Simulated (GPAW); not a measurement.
LiRh:

```
CELL_PARAMETERS angstrom
2.65230 0.00000 0.00000
-1.32615 2.29696 0.00000
0.00000 0.00000 4.32660
ATOMIC_POSITIONS crystal
Rh 0.66667 0.33333 0.00000
Li 0.00000 0.00000 0.50000
```

The cell comes from a database or a generator and needn't be the stable form of this composition.

| Property | Result |
| --- | --- |
| Program | GPAW 26.7.0 |
| Task | relaxation of cell and atoms |
| Functional | LDA |
| Potentials or basis | the program's PAW data sets (release 1.2.1) made for this functional |
| Cutoff | 800 eV |
| Basis | pw |
| k mesh | 11 × 11 × 6 |
| Occupations | fermi-dirac, width 0.05 eV |
| Spin | no spin polarisation |

At the start: pressure -5.5 GPa; volume 13.18 Å³/atom.

Task: How do energy, volume and symmetry change on relaxing?

Result: Over 6 steps the energy falls by 10.7 meV/atom and the volume is 12.65 Å³/atom (-4.0 %); space group P-6m2 (No. 187, to 0.05 Å).

The path:
```tsv
step	energy change (eV)	largest force (eV/Å)	pressure (GPa)	volume (Å³)
1	0.0000	0.0000	-5.53	26.36
2	-0.0090	0.0000	-4.30	26.10
3	-0.0211	0.0000	0.21	25.28
4	-0.0212	0.0000	-0.11	25.33
5	-0.0212	0.0000	-0.14	25.33
6	-0.0213	0.0000	-0.10	25.30
```

Final structure:
```xyz
2
Lattice="2.6107 0.0000 0.0000 -1.3054 2.2609 0.0000 0.0000 0.0000 4.2864" Properties=species:S:1:pos:R:3 pbc="T T T"
Rh    1.3054    0.7536    0.0000
Li    0.0000    0.0000    2.1432
```

Caveat: the real-space grid changes only in steps as the cell moves.

Time and hardware: the LDA cell relaxation behind this (2 atoms in its input) took 2.7 min of wall time on one thread of Arm Neoverse V1. The host was shared with other jobs.
